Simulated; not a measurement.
**Br on Mo (110)**

This session takes Mo and sets out to prepare the clean (110) slab, then find where and how strongly Br adsorbs.

The COD entry's cell or inner coordinates are ideal or old and differ from later refinements, so a difference from it is no clean test against experiment.

Method: DFT PBE+D3(BJ), scalar-relativistic, plane waves, PAW.

1 further run of the same task is left out (set aside as unsound or not needed).

### 1 The structure to begin with

Symmetry: Im-3m, No. 229, cubic system. The conventional cell has a = 3.130 Å, b = 3.130 Å, c = 3.130 Å, α = 90.00°, β = 90.00°, γ = 90.00°. Mo (site symmetry m-3m) is surrounded by 8 Mo at 2.71 Å.

As a file:

```
Mo
1.0
    -1.56511    1.56511    1.56511
     1.56511   -1.56511    1.56511
     1.56511    1.56511   -1.56511
Mo
1
Direct
  0.00000 0.00000 0.00000
```

This cell was relaxed beforehand with the same method: volume 15.34 Å³/atom, gap on the mesh none (metal).

### 2 Cutting the slab

Planes are indexed in the bulk's conventional cell (Im-3m (No. 229)), a = 3.130 Å, b = 3.130 Å, c = 3.130 Å, α = 90.00°, β = 90.00°, γ = 90.00°.

A (110) slab, 6.6 Å thick as cut, with 17 Å of vacuum, in a 2×2 surface cell; its outer planes are Mo (top) and Mo (bottom).

The slab as cut. Its planes from the bottom up:

```csv
plane,atoms per cell,height over the lowest (Å)
1,Mo4,0.00
2,Mo4,2.21
3,Mo4,4.43
4,Mo4,6.64
```

### 3 Relaxing the clean slab

File input.yaml:

```yaml
crystal:
  lattice:
    - [5.4216946131, 0.0, 0.0]
    - [-1.8072315377, 5.1116227019, 0.0]
    - [0.0, 0.0, 23.6401926716]
  atoms:
    - { symbol: Mo, position: [0.25, 0.25, 0.3595571372] }
    - { symbol: Mo, position: [0.25, 0.75, 0.3595571372] }
    - { symbol: Mo, position: [0.75, 0.25, 0.3595571372] }
    - { symbol: Mo, position: [0.75, 0.75, 0.3595571372] }
    - { symbol: Mo, position: [0.5, 0.5, 0.4531857124] }
    - { symbol: Mo, position: [0.5, 0.0, 0.4531857124] }
    - { symbol: Mo, position: [0.0, 0.5, 0.4531857124] }
    - { symbol: Mo, position: [0.0, 0.0, 0.4531857124] }
    - { symbol: Mo, position: [0.75, 0.75, 0.5468142876] }
    - { symbol: Mo, position: [0.75, 0.25, 0.5468142876] }
    - { symbol: Mo, position: [0.25, 0.75, 0.5468142876] }
    - { symbol: Mo, position: [0.25, 0.25, 0.5468142876] }
    - { symbol: Mo, position: [0.0, 0.0, 0.6404428628] }
    - { symbol: Mo, position: [0.0, 0.5, 0.6404428628] }
    - { symbol: Mo, position: [0.5, 0.0, 0.6404428628] }
    - { symbol: Mo, position: [0.5, 0.5, 0.6404428628] }
basis:
  ecutwfc: 420
kpoints:
  mp_grid: { grid: [6, 6, 1] }
hamiltonian:
  xc: pbe
  dispersion: d3bj
scf:
  occupations: { method: gaussian, width: 0.1 }
output:
  forces: true
  eigenvalues: true
  write_density: true
  write_potential: true
  elf: true
  volumetric_format: npy
relax:
  adjacent_minimum: "off"
  f_tol: 0.03
  max_steps: 70
  constraints: [{ sites: [0, 1, 2, 3, 4, 5, 6, 7] }]
efield:
  axis: 3
  dipole_correction: true
  ramp_width: 0.04
```

The run is started by

```sh
$ dft run input.yaml --threads 2 --pin off --max-ram 5120MiB --backend cpu --events-out ev --progress --plain --runs-dir out
```

The program printed:

```text
Warning: RAYON_NUM_THREADS=2 ignored (pool sized by the plan → 2); use --threads N
Engine: dft, x86_64-unknown-linux-gnu
Pseudopotentials: kind: paw
Pseudopotential: Mo, paw, valence charge 14, recommended cutoff 420 eV (normal), Mo.paw
Functional definition: PBE
  parameter kappa = 0.804
  parameter beta = 0.06672455060314922
  exchange = pbe_x(kappa = kappa, mu = beta*pi^2/3)
  correlation = pbe_c(beta = beta)
Crystal: 16 atoms, lattice volume = 655.156 Å³
Basis set: ecut = 420 eV, 12775 PW (Γ), exchange–correlation on 80×80×320 points (8 copies of the dense FFT grid, shifted against one another)
Bands: 135, of which v1, the nominal top of the filled ones, is band 112 counted from 1 (111 counted from 0)
Symmetry: 16 space group operations
k-points: 13 of 36
Non-local potential: Mo, projectors of the file, l = 0: 3, l = 1: 2, l = 2: 2, l = 3: 1
PAW form: soft (Blöchl's): semilocal exchange-correlation on the pseudo side does not see the compensation charge
PAW one-centre angular grid: Mo, 590 points (default); XC on 64 Gauss nodes
Initial density: superposition of atomic densities (neutral atoms: chi_scale 0, normalization atom), corrected by the library's trained network
Initial wavefunctions: pseudopotential atomic-orbital guess
Functional: x = pbe(κ = 0.804, μ = 0.2195149727645171), c = pbe(β = 0.06672455060314922)
SCF iter   1: F=—  HF=-79295.062701 eV  |F-HF|=—  |Δ(HF+E_count)|=         —  Δρ=3.53e-3  dr2=2.55e-1  ethr=1.77e-3  p=-0.000 e·Å  D=-4.38e-14 V/Å  ΔV_dip=0.00 eV  dr2_dipole=6.74e-11  V_vac-E_F(+/−)=4.80/4.80 eV  ⟨swp⟩=9.2  Hψ=8683  notcnv=0
efield: sawtooth ramp at fractional position 0.9800 (placed from the atoms, in the widest stretch of the axis that holds none; the zero of the levels goes with the place), width 0.0400; the density the first Hamiltonian is built on has a dipole p = -0.000 e·Å; the dipole correction subtracts the counter field D = -4.38e-14 V/Å, which shifts the + side's vacuum level by +0.00 eV against the − side's; the planar-averaged density in the ramp window peaks in size at 1.9e-5 e/Å³
preconditioner: auto → LDOS  [metal: Δε(μ)=0.027 eV  Ē_g=3.840 eV  σ=0.100 eV  W_gap=0.15  n_scr=120 (ndim 8)  ℏωp=14.2 eV  f_vac=0.548  D(μ)=13.27/eV (n_scr^D=76)  β→1.0]
SCF iter   2: F=—  HF=-79295.062295 eV  |F-HF|=—  |Δ(HF+E_count)|=   4.06e-4  Δρ=1.93e-3  dr2=7.18e-2  ethr=1.14e-4  p=-0.000 e·Å  D=-1.24e-7 V/Å  ΔV_dip=0.00 eV  dr2_dipole=4.14e-11  V_vac-E_F(+/−)=4.70/4.70 eV  ⟨swp⟩=2.0  Hψ=2700  notcnv=0  defer=36
SCF iter   3: F=—  HF=-79295.054392 eV  |F-HF|=—  |Δ(HF+E_count)|=   7.90e-3  Δρ=5.15e-4  dr2=5.07e-3  ethr=3.20e-5  p=0.000 e·Å  D=3.69e-7 V/Å  ΔV_dip=-0.00 eV  dr2_dipole=5.96e-11  V_vac-E_F(+/−)=4.72/4.72 eV  ⟨swp⟩=2.2  Hψ=2638  notcnv=0  defer=36
SCF iter   4: F=—  HF=-79295.053464 eV  |F-HF|=—  |Δ(HF+E_count)|=   9.28e-4  Δρ=1.56e-4  dr2=1.97e-4  ethr=2.26e-6  p=0.000 e·Å  D=2.18e-7 V/Å  ΔV_dip=-0.00 eV  dr2_dipole=9.39e-11  V_vac-E_F(+/−)=4.72/4.72 eV  ⟨swp⟩=2.8  Hψ=3164  notcnv=0  defer=30
SCF iter   5: F=—  HF=-79295.053582 eV  |F-HF|=—  |Δ(HF+E_count)|=   1.18e-4  Δρ=4.59e-5  dr2=2.17e-5  ethr=8.78e-8  p=0.000 e·Å  D=2.53e-7 V/Å  ΔV_dip=-0.00 eV  dr2_dipole=2.61e-11  V_vac-E_F(+/−)=4.71/4.71 eV  ⟨swp⟩=2.5  Hψ=2766  notcnv=0  defer=23
SCF iter   6: F=-79295.053598 eV  HF=-79295.053596 eV  |F-HF|=2.27e-6  |Δ(HF+E_count)|=   1.41e-5  Δρ=1.43e-5  dr2=1.10e-6  ethr=9.70e-9  p=0.000 e·Å  D=1.60e-7 V/Å  ΔV_dip=-0.00 eV  dr2_dipole=7.48e-13  V_vac-E_F(+/−)=4.71/4.71 eV  ⟨swp⟩=21.9  Hψ=18227  notcnv=0
SCF 1 converged in 6 iterations: F = -79295.053598 eV  dr2 = 1.10e-6
relax step   1: F+E_penalty+E_count = -79295.05359808 eV  Δ(F+E_penalty+E_count) = +0.000e0 eV  max|allowed force component| = 5.245e-1 eV/Å  Δτ_max = 0.0000 Å  (6 SCF iters, dr2 threshold 2.25e-5 eV, accepted)
[... 13 lines left out ...]
relax step   2: F+E_penalty+E_count = -79295.00649578 eV  Δ(F+E_penalty+E_count) = +4.710e-2 eV  max|allowed force component| = 7.255e-1 eV/Å  Δτ_max = 0.1387 Å  (7 SCF iters, dr2 threshold 1.72e-5 eV, rejected (line search))
[... 12 lines left out ...]
relax step   3: F+E_penalty+E_count = -79295.12060897 eV  Δ(F+E_penalty+E_count) = -6.701e-2 eV  max|allowed force component| = 1.494e-1 eV/Å  Δτ_max = 0.0675 Å  (9 SCF iters, accepted)
[... 8 lines left out ...]
relax step   4: F+E_penalty+E_count = -79295.12461845 eV  Δ(F+E_penalty+E_count) = -4.009e-3 eV  max|allowed force component| = 7.694e-3 eV/Å  Δτ_max = 0.0077 Å  (5 SCF iters, dr2 threshold 1.39e-6 eV, accepted)
[... 8 lines left out ...]
relax step   5: F+E_penalty+E_count = -79295.12461906 eV  Δ(F+E_penalty+E_count) = -6.127e-7 eV  max|allowed force component| = 7.946e-3 eV/Å  Δτ_max = 0.0000 Å  (4 SCF iters, accepted)
WARN: The output density's exchange-correlation potential varies sharply where the density is thin. Do not read a vacuum level from v_tot or v_xc, or from such a field of the output density. On a cell that repeats whose density bears no net charge and no dipole along the vacuum's axis use v_es (v_loc + v_h of the components); under efield.dipole_correction with no amplitude use v_es + v_field, which holds any external_charges[].barrier, or the levels of the report's work_function block, which leave it out; under a non-zero efield.amplitude the vacuum is tilted and has no level; on a cell that repeats and bears such a dipole with no correction it is tilted too, and efield.dipole_correction with no amplitude gives each side of its ramp a level where efield: is served; in a cell that repeats whose density bears a net charge (total_charge, or a fill off its count) it is curved and has none; of a slab under crystal.periodic whose density bears no net charge use v_es, which has a level on each side, short of where the two are joined; of another it falls or rises all the way out and has none; of a slab beside external_charges read slab_vacuum_level instead, which it has where they leave it neutral. The grid or the basis barely resolves most such structure, and the values can differ between equally converged runs; as a rule a tighter scf.convergence.dr2_threshold does not remove it. Where the density itself ripples (under the LDA too) a higher basis.ecutwfc lessens it. The files hold the spikes' plane waves up to the density's cutoff. Files: v_tot_of_output_density and the like, and their columns of v_z.tsv (output.write_potential); v_xc_of_output_density and the like, and their columns of v_comp_z.tsv (output.write_potential_components). Measured: with its Gaussian average of σ = 0.25 Å subtracted twice, the exchange-correlation potential is over 0.1 eV at 8 of the grid points where the equally averaged density (valence and model cores) is under 1e-3 e/Å³, and 0.132 eV at the most among them, at an averaged density of 7.0e-9 e/Å³. See output.write_potential in the manual, Limitations
SCF converged after 4 iterations
Free energy (F): -79295.124619 eV
Harris-Foulkes:  -79295.124619 eV  (|F-HF|=1.39e-8)
Internal energy: -79295.057549 eV  (E = F + TS)
E sigma→0 (E₀):  -79295.091084 eV
Entropy (-TS):   -0.067070 eV (-4.192 meV/atom)
Fermi energy:    5.269709 eV
Dipole field:    D = 0.003916 V/Å  (p = 0.014180 e·Å, saw-weighted, corrected)
Work function:   Φ+ = 4.6290 eV   Φ− = 4.7216 eV
Levels:          The Fermi level and band energies are counted from a zero that moves with the ramp; work functions are not
--- Per-component energies (eV) ---
  E_band       = -4408.341715
  E_kinetic    = 7045.871304
  E_local      = -272889.095629  (includes V_loc(G=0)·N_el)
  E_nonlocal   = 2293.239553
  E_hartree    = 132549.465164
  E_xc         = -2926.143892
  E_vxc        = -3650.868511  (∫ρ·V_xc dr)
  E_paw        = -51222.407927  (= ΣΔE_a)
  E_vpaw       = -2306.443335  (= ΣTr[D̂ρ^β])
  E_aug_tail   = 0.000713  (compensation charges beyond the density's cutoff)
  E_efield     = 0.000028  (sawtooth field / dipole correction)
  E_vefield    = 0.010864  (∫n·V_field dr)
  E_ewald      = 105862.566140
  E_disp       = -8.553003  (pairwise vdW)
  E_smearing   = -0.067070  (= −TS)
  E_closure    = 0.000000  (closes the sum)
  Σ components = -79295.124619   (vs F -79295.124619, Δ=0.00e0)
--- Forces (eV/Å), atoms counted from 1 ---
  atom   1  Mo     0.00000000    -0.00000000     0.46472314
  atom   2  Mo     0.00000000     0.00000000     0.46472314
  atom   3  Mo     0.00000000     0.00000000     0.46472314
  atom   4  Mo     0.00000000     0.00000000     0.46472314
  atom   5  Mo    -0.00000000    -0.00000000    -0.47741472
  atom   6  Mo    -0.00000000     0.00000000    -0.47741472
  atom   7  Mo    -0.00000000     0.00000000    -0.47741472
  atom   8  Mo    -0.00000000     0.00000000    -0.47741472
  atom   9  Mo     0.00000000     0.00000000     0.00794598
  atom  10  Mo     0.00000000     0.00000000     0.00794598
  atom  11  Mo     0.00000000     0.00000000     0.00794598
  atom  12  Mo     0.00000000     0.00000000     0.00794598
  atom  13  Mo     0.00000000    -0.00000000     0.00468795
  atom  14  Mo     0.00000000     0.00000000     0.00468795
  atom  15  Mo     0.00000000     0.00000000     0.00468795
  atom  16  Mo     0.00000000     0.00000000     0.00468795
  max |Σ_I F_I| component: 2.31e-4 eV/Å
--- Band table (eV; the first three rows and the last of 13) ---
  k-point 0: bands = ["-56.0925", "-55.9683", "-55.8607", "-55.8607", "-55.8568", "-55.8568", "-55.8184", "-55.7605", "-55.7405", "-55.7278", "-55.6385", "-55.6385", "-55.6350", "-55.6350", "-55.5296", "-55.5177", "-30.7867", "-30.7640", "-30.7640", "-30.7408", "-30.7408", "-30.6669", "-30.5909", "-30.4170", "-30.4170", "-30.3760", "-30.3760", "-30.3040", "-30.3030", "-30.2722", "-30.2548", "-30.2418", "-30.0789", "-29.9472", "-29.8366", "-29.8366", "-29.8164", "-29.8164", "-29.7858", "-29.7858", "-29.7818", "-29.7818", "-29.7636", "-29.7617", "-29.7348", "-29.7169", "-29.5849", "-29.5641", "-29.4443", "-29.4443", "-29.4217", "-29.4217", "-29.4093", "-29.3884", "-29.3817", "-29.3794", "-29.2662", "-29.2316", "-29.2088", "-29.2088", "-29.2020", "-29.2020", "-29.1069", "-29.1010", "-1.5902", "-0.3744", "-0.1192", "0.0218", "0.0443", "0.1037", "0.1339", "0.1339", "0.1611", "0.1611", "0.3923", "0.8312", "1.0426", "1.1589", "1.1589", "1.1960", "1.1960", "1.3252", "1.8494", "1.9264", "1.9264", "1.9304", "1.9304", "2.1854", "2.4068", "2.4068", "2.4102", "2.4102", "2.4751", "3.2630", "3.3073", "3.6723", "3.7216", "3.7383", "3.8251", "4.0060", "4.2287", "4.3435", "4.3435", "4.3658", "4.3658", "5.3705", "5.6323", "5.7873", "5.7898", "6.0529", "6.2637", "6.2637", "6.2653", "6.2878", "6.2878", "6.3738", "6.4367", "6.6701", "6.7326", "6.7917", "6.7917", "6.8120", "6.8120", "6.8944", "6.9348", "6.9485", "6.9485", "7.0008", "7.0008", "7.0150", "7.1111", "7.4511", "7.5893", "7.7014", "7.8391"]
[... 3 lines left out ...]
--- Relaxed structure (5 steps of the walk, 4 accepted, 0 SCFs on fresh bases) ---
  F+E_penalty+E_count = -79295.12461906 eV   max|allowed force component| = 7.946e-3 eV/Å
  atoms:
    - { symbol: Mo, position: [0.24999999999999997, 0.25, 0.3595571372] }
    - { symbol: Mo, position: [0.25, 0.75, 0.3595571372] }
    - { symbol: Mo, position: [0.75, 0.25, 0.3595571372] }
    - { symbol: Mo, position: [0.7499999999999999, 0.7499999999999999, 0.3595571372] }
    - { symbol: Mo, position: [0.49999999999999994, 0.5, 0.45318571239999994] }
    - { symbol: Mo, position: [0.49999999999999994, -5.048709793414476e-29, 0.45318571239999994] }
    - { symbol: Mo, position: [0.0, 0.49999999999999994, 0.45318571239999994] }
    - { symbol: Mo, position: [0.0, 0.0, 0.45318571239999994] }
    - { symbol: Mo, position: [0.7499999999999999, 0.7499999999999999, 0.5472619743173833] }
    - { symbol: Mo, position: [0.75, 0.25, 0.5472619743173833] }
    - { symbol: Mo, position: [0.25, 0.75, 0.5472619743173833] }
    - { symbol: Mo, position: [0.24999999999999997, 0.25, 0.5472619743173833] }
    - { symbol: Mo, position: [-6.129586014200134e-19, -5.485910206478424e-31, 0.6379104473801518] }
    - { symbol: Mo, position: [0.0, 0.49999999999999994, 0.6379104473801518] }
    - { symbol: Mo, position: [0.49999999999999994, -5.048709793414476e-29, 0.6379104473801518] }
    - { symbol: Mo, position: [0.49999999999999994, 0.5, 0.6379104473801518] }
```

Run time: 5.4 min. Hardware: 2 threads of AMD EPYC 7R43 (Zen 3), shared host; peak memory 1.7 GiB.

Step by step:

| step | E - E(step 1) (eV/cell) | largest force component (eV/Å) |
| --- | --- | --- |
| 1 | 0.0000 | 0.5245 |
| 2 | 0.0471 | 0.7255 |
| 3 | -0.0670 | 0.1494 |
| 4 | -0.0710 | 0.0077 |
| 5 | -0.0710 | 0.0079 |

Step 1 is the start. Step 2 was tried and not accepted.

A dipole layer in the vacuum cancels the field that periodic copies would set up if the slab's two faces differ.

Atoms 1, 2, 3, 4, 5, 6, 7, 8 (counted from 1; the input counts from 0) are held at their places.

This gives work function 4.63 eV (top face), 4.72 eV (bottom face); dipole along +c 0.014 e·Å per cell.

Plane-averaged electrostatic potential energy of an electron across the slab, counted from the Fermi level:

(z (Å), V (eV)): (2.66, 4.72), (2.96, 4.72), (3.55, 4.72), (3.84, 4.72), (4.14, 4.72), (4.43, 4.72), (5.02, 4.70), (5.32, 4.69), (5.61, 4.65), (5.91, 4.58), (6.50, 4.14), (6.80, 3.55), (7.09, 2.40), (7.39, 0.13), (7.98, -13.84), (8.27, -21.58), (8.57, -23.47), (9.16, -9.61), (9.46, -3.20), (9.75, -3.21), (10.05, -9.64), (10.64, -23.92), (10.93, -22.14), (11.23, -14.41), (11.52, -5.88), (12.12, -5.65), (12.41, -14.09), (12.71, -21.96), (13.00, -24.02), (13.59, -10.12), (13.89, -3.80), (14.18, -4.42), (14.48, -11.56), (15.07, -23.72), (15.37, -20.40), (15.66, -11.98), (16.25, 0.66), (16.55, 2.62), (16.84, 3.62), (17.14, 4.12), (17.73, 4.51), (18.03, 4.57), (18.32, 4.60), (18.62, 4.61), (19.21, 4.63), (19.50, 4.63), (19.80, 4.63), (20.09, 4.63), (20.69, 4.63), (20.98, 4.63)

Density in a lattice plane of the grid's cell (edges 5.42 and 23.64 Å, at 0.000 of the third edge), which holds Mo.

Values in e/Å³, 12 rows by 6 columns:
```
0.00 0.00 0.00 0.00 0.00 0.00
0.00 0.00 0.00 0.00 0.00 0.00
0.00 0.00 0.00 0.00 0.00 0.00
3.05 0.40 0.40 3.05 0.40 0.40
0.38 0.30 0.30 0.38 0.30 0.30
0.52 0.29 0.29 0.52 0.29 0.29
1.40 0.34 0.34 1.40 0.34 0.34
0.18 0.24 0.24 0.18 0.24 0.24
0.00 0.00 0.00 0.00 0.00 0.00
0.00 0.00 0.00 0.00 0.00 0.00
0.00 0.00 0.00 0.00 0.00 0.00
0.00 0.00 0.00 0.00 0.00 0.00
```
Columns run along the first of these edges and rows up along the second, over one cell in 6 and 12 even steps from the bottom left corner. Atoms in the plane (fractional): Mo at (0.50, 0.45), Mo at (0.00, 0.45), Mo at (1.00, 0.64), Mo at (0.50, 0.64).

ELF in the same plane.

Ten even steps from '0' (0.00) to '9' (0.55):
```
000000
000000
000000
000000
011011
133133
977977
755755
655655
466466
577577
566566
666666
877877
211211
000000
000000
000000
000000
000000
```
Columns run along the first of these edges and rows up along the second, over one cell in 6 and 20 even steps from the bottom left corner. Atoms in the plane (fractional): Mo at (0.50, 0.45), Mo at (0.00, 0.45), Mo at (1.00, 0.64), Mo at (0.50, 0.64).

Both are smooth fields of the valence electrons: close to the nuclei they are not physical.

Maxima of ELF outside the ion cores: 0.56 outside the outer layer, 1.8 Å from Mo; 0.55 between the atoms, 1.8 Å from Mo.

(Part 1 of 4 ends here.)
